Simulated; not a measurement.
# H₂ on a Ti(100) slab cut from the P6_3/mmc phase: a line through a two-coordinate scan, part 4 of 4

One line of a two-coordinate grid on H₂ on a Ti(100) slab cut from the P6_3/mmc phase (12 atoms of substrate and one adsorbate in a 2 × 1 cell): distance H13-H14 is varied, at height of the H2 axis above the plane of Ti11 = 1.73 Å.

DFT PBE, scalar-relativistic, plane waves, PAW. The steps go on from the part before.

## Step 11: Grid point (2.650 Å, 1.73 Å)

File input.yaml:

```yaml
crystal:
  lattice:
    - [5.8763264169, 0.0, 0.0]
    - [0.0, 4.650465418, 0.0]
    - [0.0, 0.0, 23.7842241737]
  atoms:
    - { symbol: Ti, position: [0.0, 0.75, 0.1681787041] }
    - { symbol: Ti, position: [0.5, 0.75, 0.1681787041] }
    - { symbol: Ti, position: [0.25, 0.25, 0.2038399329] }
    - { symbol: Ti, position: [0.75, 0.25, 0.2038399329] }
    - { symbol: Ti, position: [0.25, 0.75, 0.2751623905] }
    - { symbol: Ti, position: [0.75, 0.75, 0.2751623905] }
    - { symbol: Ti, position: [0.0, 0.25, 0.3097469736] }
    - { symbol: Ti, position: [0.5, 0.25, 0.3097469736] }
    - { symbol: Ti, position: [0.0, 0.75, 0.3777037247] }
    - { symbol: Ti, position: [0.5, 0.75, 0.3777037247] }
    - { symbol: Ti, position: [0.25, 0.25, 0.4113745356] }
    - { symbol: Ti, position: [0.75, 0.25, 0.4113745356] }
    - { symbol: H, position: [0.0245189927, 0.25, 0.4841118251] }
    - { symbol: H, position: [0.4754810073, 0.25, 0.4841118251] }
basis:
  ecutwfc: 420
kpoints:
  mp_grid: { grid: [5, 6, 1] }
hamiltonian:
  xc: pbe
  pseudopotentials: { kind: paw, paw: { folder: soft_1 } }
scf:
  occupations: { method: gaussian, width: 0.1 }
output:
  forces: true
  eigenvalues: true
efield:
  axis: 3
  dipole_correction: true
  ramp_width: 0.04
```

Started as:

```console
$ dft run input.yaml --threads 4 --pin off --max-ram 12288MiB --backend cpu --events-out ev --progress --plain --runs-dir out
```

Log:

```text
Warning: RAYON_NUM_THREADS=4 ignored (pool sized by the plan → 4); use --threads N
Engine: dft, aarch64-unknown-linux-gnu
Pseudopotentials: kind: paw
Pseudopotential: Ti, paw, valence charge 12, recommended cutoff 420 eV (normal), <dir>
Pseudopotential: H, paw, valence charge 1, recommended cutoff 420 eV (normal), <dir>
Functional definition: PBE
  parameter kappa = 0.804
  parameter beta = 0.06672455060314922
  exchange = pbe_x(kappa = kappa, mu = beta*pi^2/3)
  correlation = pbe_c(beta = beta)
Crystal: 14 atoms, lattice volume = 649.967 Å³
Basis set: ecut = 420 eV, 12723 PW (Γ), exchange–correlation on 80×64×320 points (8 copies of the dense FFT grid, shifted against one another)
Bands: 88, of which v1, the nominal top of the filled ones, is band 73 counted from 1 (72 counted from 0)
Symmetry: 4 space group operations
Space group: Pmm2 (ITA 25), of the structure as read, at distance tolerance 8.7e-5 Å
k-points: 12 of 30
Non-local potential: Ti, projectors of the file, l = 0: 3, l = 1: 2, l = 2: 3, l = 3: 1
Non-local potential: H, projectors of the file, l = 0: 2, l = 1: 1
PAW form: soft (Blöchl's): semilocal exchange-correlation on the pseudo side does not see the compensation charge
PAW one-centre angular grid: Ti, 590 points (default); XC on 64 Gauss nodes
PAW one-centre angular grid: H, 110 points (default); XC on 64 Gauss nodes
Initial density: superposition of atomic densities (neutral atoms: chi_scale 0, normalization atom)
Initial wavefunctions: pseudopotential atomic-orbital guess
Functional: x = pbe(κ = 0.804, μ = 0.2195149727645171), c = pbe(β = 0.06672455060314922)
SCF iter   1: F=—  HF=-30030.149770 eV  |F-HF|=—  |Δ(HF+E_count)|=         —  Δρ=4.81e-2  dr2=1.26e2  ethr=3.10e-3  p=0.000 e·Å  D=3.14e-7 V/Å  ΔV_dip=-0.00 eV  dr2_dipole=1.17e1  V_vac-E_F(+/−)=8.06/8.06 eV  ⟨swp⟩=9.8  Hψ=4893  notcnv=0
efield: sawtooth ramp at fractional position 0.8061 (placed from the atoms, in the widest stretch of the axis that holds none; the zero of the levels goes with the place), width 0.0400; the density the first Hamiltonian is built on has a dipole p = 0.000 e·Å; the dipole correction subtracts the counter field D = 3.14e-7 V/Å, which shifts the + side's vacuum level by -0.00 eV against the − side's; the planar-averaged density in the ramp window peaks in size at 5.0e-7 e/Å³
preconditioner: auto → LDOS  [metal: Δε(μ)=0.042 eV  Ē_g=2.576 eV  σ=0.100 eV  W_gap=0.23  n_scr=104 (ndim 8)  ℏωp=10.3 eV  f_vac=0.565  D(μ)=15.53/eV (n_scr^D=98)  β→1.0]
SCF iter   2: F=—  HF=-30028.734792 eV  |F-HF|=—  |Δ(HF+E_count)|=    1.41e0  Δρ=5.97e-2  dr2=2.31e2  ethr=3.10e-3  p=-0.724 e·Å  D=-2.02e-1 V/Å  ΔV_dip=4.79 eV  dr2_dipole=5.63e1  V_vac-E_F(+/−)=5.36/0.57 eV  ⟨swp⟩=11.3  Hψ=6094  notcnv=0  defer=39
SCF iter   3: F=—  HF=-30021.357604 eV  |F-HF|=—  |Δ(HF+E_count)|=    7.38e0  Δρ=1.27e-2  dr2=2.80e0  ethr=3.10e-3  p=-0.187 e·Å  D=-5.20e-2 V/Å  ΔV_dip=1.24 eV  dr2_dipole=8.23e-1  V_vac-E_F(+/−)=5.98/4.74 eV  ⟨swp⟩=7.7  Hψ=3436  notcnv=1  defer=43
SCF iter   4: F=—  HF=-30021.304915 eV  |F-HF|=—  |Δ(HF+E_count)|=   5.27e-2  Δρ=5.46e-3  dr2=9.16e-1  ethr=1.92e-3  p=-0.229 e·Å  D=-6.38e-2 V/Å  ΔV_dip=1.52 eV  dr2_dipole=2.42e-1  V_vac-E_F(+/−)=6.01/4.49 eV  ⟨swp⟩=5.2  Hψ=2471  notcnv=0  defer=37
SCF iter   5: F=—  HF=-30021.277086 eV  |F-HF|=—  |Δ(HF+E_count)|=   2.78e-2  Δρ=2.34e-3  dr2=2.08e-1  ethr=6.28e-4  p=-0.310 e·Å  D=-8.62e-2 V/Å  ΔV_dip=2.05 eV  dr2_dipole=6.48e-2  V_vac-E_F(+/−)=5.90/3.85 eV  ⟨swp⟩=3.7  Hψ=1503  notcnv=0  defer=36
SCF iter   6: F=—  HF=-30021.277066 eV  |F-HF|=—  |Δ(HF+E_count)|=   2.01e-5  Δρ=1.80e-3  dr2=1.39e-1  ethr=1.43e-4  p=-0.317 e·Å  D=-8.83e-2 V/Å  ΔV_dip=2.10 eV  dr2_dipole=3.49e-2  V_vac-E_F(+/−)=5.88/3.79 eV  ⟨swp⟩=2.2  Hψ=1446  notcnv=0  defer=34
SCF iter   7: F=—  HF=-30021.274925 eV  |F-HF|=—  |Δ(HF+E_count)|=   2.14e-3  Δρ=6.90e-4  dr2=1.14e-2  ethr=9.54e-5  p=-0.318 e·Å  D=-8.86e-2 V/Å  ΔV_dip=2.11 eV  dr2_dipole=3.00e-3  V_vac-E_F(+/−)=5.88/3.77 eV  ⟨swp⟩=1.8  Hψ=1081  notcnv=0  defer=34
SCF iter   8: F=—  HF=-30021.275455 eV  |F-HF|=—  |Δ(HF+E_count)|=   5.30e-4  Δρ=2.48e-4  dr2=5.34e-4  ethr=7.82e-6  p=-0.317 e·Å  D=-8.83e-2 V/Å  ΔV_dip=2.10 eV  dr2_dipole=1.08e-5  V_vac-E_F(+/−)=5.87/3.77 eV  ⟨swp⟩=2.5  Hψ=1329  notcnv=0  defer=34
SCF iter   9: F=—  HF=-30021.275770 eV  |F-HF|=—  |Δ(HF+E_count)|=   3.15e-4  Δρ=1.21e-4  dr2=2.06e-4  ethr=3.66e-7  p=-0.318 e·Å  D=-8.85e-2 V/Å  ΔV_dip=2.10 eV  dr2_dipole=3.09e-5  V_vac-E_F(+/−)=5.87/3.77 eV  ⟨swp⟩=3.2  Hψ=1457  notcnv=0  defer=34
SCF iter  10: F=—  HF=-30021.275842 eV  |F-HF|=—  |Δ(HF+E_count)|=   7.18e-5  Δρ=4.79e-5  dr2=2.39e-5  ethr=1.41e-7  p=-0.319 e·Å  D=-8.89e-2 V/Å  ΔV_dip=2.12 eV  dr2_dipole=5.30e-6  V_vac-E_F(+/−)=5.87/3.76 eV  ⟨swp⟩=2.4  Hψ=1337  notcnv=0  defer=33
SCF iter  11: F=—  HF=-30021.276406 eV  |F-HF|=—  |Δ(HF+E_count)|=   5.65e-4  Δρ=3.42e-5  dr2=1.35e-5  ethr=1.63e-8  p=-0.320 e·Å  D=-8.92e-2 V/Å  ΔV_dip=2.12 eV  dr2_dipole=3.16e-7  V_vac-E_F(+/−)=5.87/3.75 eV  ⟨swp⟩=2.8  Hψ=1480  notcnv=0  defer=33
SCF iter  12: F=—  HF=-30021.276408 eV  |F-HF|=—  |Δ(HF+E_count)|=   2.14e-6  Δρ=1.07e-5  dr2=9.43e-7  ethr=9.21e-9  p=-0.320 e·Å  D=-8.92e-2 V/Å  ΔV_dip=2.12 eV  dr2_dipole=1.27e-8  V_vac-E_F(+/−)=5.87/3.75 eV  ⟨swp⟩=2.1  Hψ=1340  notcnv=0  defer=33
SCF iter  13: F=—  HF=-30021.276409 eV  |F-HF|=—  |Δ(HF+E_count)|=   6.24e-7  Δρ=3.68e-6  dr2=1.25e-7  ethr=6.46e-10  p=-0.321 e·Å  D=-8.93e-2 V/Å  ΔV_dip=2.12 eV  dr2_dipole=3.09e-9  V_vac-E_F(+/−)=5.87/3.75 eV  ⟨swp⟩=2.8  Hψ=1450  notcnv=0  defer=33
SCF iter  14: F=-30021.276409 eV  HF=-30021.276409 eV  |F-HF|=4.69e-8  |Δ(HF+E_count)|=   9.08e-8  Δρ=1.73e-6  dr2=2.53e-8  ethr=6.85e-11  p=-0.321 e·Å  D=-8.93e-2 V/Å  ΔV_dip=2.12 eV  dr2_dipole=9.22e-10  V_vac-E_F(+/−)=5.87/3.75 eV  ⟨swp⟩=21.7  Hψ=5308  notcnv=0
SCF 1 converged in 14 iterations: F = -30021.276409 eV  dr2 = 2.53e-8
SCF converged after 14 iterations
Free energy (F): -30021.276409 eV
Harris-Foulkes:  -30021.276409 eV  (|F-HF|=4.69e-8)
Internal energy: -30021.186962 eV  (E = F + TS)
E sigma→0 (E₀):  -30021.231686 eV
Entropy (-TS):   -0.089447 eV (-6.389 meV/atom)
Fermi energy:    1.100735 eV
Dipole field:    D = -0.089278 V/Å  (p = -0.320681 e·Å, saw-weighted, corrected)
Work function:   Φ+ = 5.8717 eV   Φ− = 3.7483 eV
Levels:          The Fermi level and band energies are counted from a zero that moves with the ramp; work functions are not
--- Per-component energies (eV) ---
  E_band       = -3658.698919
  E_kinetic    = 3388.651568
  E_local      = -142592.426331  (includes V_loc(G=0)·N_el)
  E_nonlocal   = 728.796908
  E_hartree    = 69335.602332
  E_xc         = -1402.533165
  E_vxc        = -1755.938314  (∫ρ·V_xc dr)
  E_paw        = -12507.481583  (= ΣΔE_a)
  E_vpaw       = -2088.945711  (= ΣTr[D̂ρ^β])
  E_aug_tail   = -0.002579  (compensation charges beyond the density's cutoff)
  E_efield     = 0.014315  (sawtooth field / dipole correction)
  E_vefield    = -10.046576  (∫n·V_field dr)
  E_ewald      = 53028.191573
  E_smearing   = -0.089447  (= −TS)
  E_closure    = -0.000000  (closes the sum)
  Σ components = -30021.276409   (vs F -30021.276409, Δ=0.00e0)
--- Forces (eV/Å), atoms counted from 1 ---
  atom   1  Ti    -0.00133397     0.00000000     0.27089320
  atom   2  Ti     0.00133397     0.00000000     0.27089320
  atom   3  Ti     0.00000000     0.00000000     0.06080732
  atom   4  Ti     0.00000000     0.00000000     0.05834125
  atom   5  Ti     0.00000000     0.00000000    -0.37550238
  atom   6  Ti     0.00000000     0.00000000    -0.39188606
  atom   7  Ti    -0.01874751     0.00000000    -0.03213741
  atom   8  Ti     0.01874751     0.00000000    -0.03213741
  atom   9  Ti    -0.01224895     0.00000000    -0.14060700
  atom  10  Ti     0.01224895     0.00000000    -0.14060700
  atom  11  Ti     0.00000000     0.00000000     1.87407616
  atom  12  Ti     0.00000000     0.00000000     1.88510792
  atom  13  H     -0.13884441     0.00000000    -1.65359367
  atom  14  H      0.13884441     0.00000000    -1.65359367
  max |Σ_I F_I| component: 5.45e-5 eV/Å
--- Band table (eV; the first three rows and the last of 12) ---
  k-point 0: bands = ["-55.8988", "-55.8538", "-55.7358", "-55.6768", "-55.6221", "-55.6219", "-55.6056", "-55.5793", "-55.5763", "-55.5606", "-55.5312", "-55.5111", "-32.3591", "-32.3359", "-32.3197", "-32.2236", "-32.2208", "-32.1726", "-32.1141", "-32.1135", "-32.0850", "-32.0777", "-32.0703", "-32.0352", "-32.0274", "-32.0252", "-32.0068", "-31.9712", "-31.9158", "-31.9126", "-31.8892", "-31.8712", "-31.8592", "-31.8531", "-31.8099", "-31.7889", "-31.7735", "-31.7525", "-31.7369", "-31.7093", "-31.7017", "-31.6898", "-31.6783", "-31.6682", "-31.6417", "-31.6360", "-31.5791", "-31.5755", "-4.5905", "-3.3448", "-2.1279", "-1.2514", "-1.1990", "-1.1949", "-1.0697", "-0.8649", "-0.7503", "-0.7342", "-0.6718", "-0.6374", "-0.5961", "-0.4812", "-0.2941", "-0.0284", "0.1126", "0.2381", "0.2406", "0.3237", "0.4922", "0.5020", "0.5578", "0.9901", "1.2816", "1.4369", "1.4429", "1.6419", "1.6498", "1.6624", "1.6920", "1.7227", "1.8533", "2.0217", "2.0325", "2.0594", "2.0630", "2.1259", "2.1481", "2.1978"]
  k-point 1: bands = ["-55.8967", "-55.8537", "-55.7311", "-55.6730", "-55.6225", "-55.6189", "-55.6067", "-55.5793", "-55.5765", "-55.5657", "-55.5352", "-55.5140", "-32.3734", "-32.3354", "-32.2754", "-32.2515", "-32.1994", "-32.1894", "-32.1714", "-32.1510", "-32.1453", "-32.0779", "-32.0645", "-32.0575", "-32.0138", "-32.0013", "-31.9728", "-31.9153", "-31.9051", "-31.8988", "-31.8904", "-31.8624", "-31.8529", "-31.8208", "-31.8004", "-31.7847", "-31.7640", "-31.7414", "-31.7393", "-31.7088", "-31.7086", "-31.7031", "-31.6844", "-31.6643", "-31.6458", "-31.6391", "-31.6043", "-31.5864", "-4.3672", "-3.1686", "-2.0644", "-1.3614", "-1.2955", "-1.2829", "-1.1178", "-0.9081", "-0.8532", "-0.7886", "-0.6372", "-0.4950", "-0.4568", "-0.2003", "-0.1710", "-0.0463", "0.1110", "0.2777", "0.3158", "0.3180", "0.4803", "0.5010", "0.6396", "0.9555", "1.1719", "1.3496", "1.5637", "1.6353", "1.6687", "1.6902", "1.7555", "1.7847", "1.9259", "1.9397", "1.9518", "1.9521", "2.0505", "2.0856", "2.1053", "2.1283"]
  k-point 2: bands = ["-55.8926", "-55.8537", "-55.7214", "-55.6621", "-55.6279", "-55.6108", "-55.6057", "-55.5873", "-55.5785", "-55.5698", "-55.5435", "-55.5207", "-32.3876", "-32.3315", "-32.2875", "-32.2360", "-32.2144", "-32.1879", "-32.1878", "-32.1818", "-32.1510", "-32.1426", "-32.1313", "-32.0789", "-32.0049", "-31.9441", "-31.9399", "-31.8876", "-31.8862", "-31.8625", "-31.8431", "-31.8294", "-31.8128", "-31.7950", "-31.7781", "-31.7746", "-31.7536", "-31.7527", "-31.7374", "-31.7197", "-31.7169", "-31.7084", "-31.7018", "-31.6892", "-31.6659", "-31.6527", "-31.6215", "-31.6047", "-3.7369", "-2.7005", "-1.9511", "-1.7678", "-1.3849", "-1.3416", "-1.3367", "-0.9892", "-0.9653", "-0.9463", "-0.6248", "-0.4545", "-0.3927", "0.0458", "0.0917", "0.1089", "0.1599", "0.2184", "0.3734", "0.5110", "0.6357", "0.8103", "0.8284", "0.9676", "1.2380", "1.2616", "1.3794", "1.4789", "1.5282", "1.6354", "1.7327", "1.7392", "1.7677", "1.8375", "1.8603", "2.0452", "2.0648", "2.0864", "2.0977", "2.1632"]
  k-point 11: bands = ["-55.8778", "-55.8665", "-55.7129", "-55.6350", "-55.6231", "-55.6202", "-55.6104", "-55.6039", "-55.5796", "-55.5726", "-55.5403", "-55.5323", "-32.3648", "-32.3428", "-32.2022", "-32.1972", "-32.1809", "-32.1675", "-32.1477", "-32.1477", "-32.1268", "-32.1242", "-32.0779", "-32.0764", "-32.0526", "-31.9977", "-31.9707", "-31.9181", "-31.9040", "-31.8898", "-31.8843", "-31.8564", "-31.8162", "-31.8159", "-31.7717", "-31.7692", "-31.7443", "-31.7345", "-31.7315", "-31.7279", "-31.7138", "-31.7112", "-31.6970", "-31.6956", "-31.6910", "-31.6762", "-31.6537", "-31.6401", "-2.2681", "-2.1914", "-1.7327", "-1.7063", "-1.6405", "-1.2998", "-1.2699", "-1.0969", "-1.0459", "-0.8299", "-0.5223", "-0.1018", "0.0815", "0.3330", "0.3438", "0.3730", "0.3865", "0.4021", "0.4524", "0.5086", "0.7447", "0.7737", "0.7808", "0.8559", "0.9473", "0.9896", "1.0468", "1.1320", "1.1908", "1.2295", "1.2397", "1.3025", "1.3901", "1.3971", "1.4579", "1.5658", "1.7724", "1.8719", "1.8835", "2.1060"]
```

Wall time 53 s (4 threads of Arm Neoverse N1, shared host); peak memory 1.5 GiB.

This gives work function 5.87 eV (top face), 3.75 eV (bottom face); dipole along +c -0.321 e·Å per cell.

## Step 12: What came out

This closing draws on all 4 parts.

| distance H13-H14 (Å) | step | energy (eV) | slope (eV per Å) |
| --- | --- | --- | --- |
| 0.650 | 3 | 0.64 | −6.7 |
| 0.750 | 4 | 0.21 | −2.4 |
| 0.919 | 5 | 0.08 | 0.2 |
| 1.181 | 7 | 0.22 | 0.5 |
| 1.495 | 8 | 0.29 | 0.0 |
| 1.849 | 9 | 0.22 | −0.3 |
| 2.235 | 10 | 0.09 | −0.3 |
| 2.650 | 11 | 0.00 | −0.1 |

Energies count from the lowest point of the line. Slopes come from the forces (and the stress, where the cell changes), not from differences of energies.

```csv
run,outcome
"step 6, run with ecutwfc 500 eV, mp_grid.grid [6, 8, 1] (against step 5)",-0.7 meV/atom
```

What this shows: The lowest point of the line is at 2.650 Å. The highest point computed, at 0.650 Å, lies 0.64 eV above the lowest. This is one cut through a surface in two coordinates; the map's lowest point lies off it. The runs have no spin polarisation; an open-shell atom or a torn bond's fragment regains its moment more than about 2.3 Å from its partners, so points where that holds lie too high, by up to some tenths of an eV; an intact closed-shell molecule is not affected.
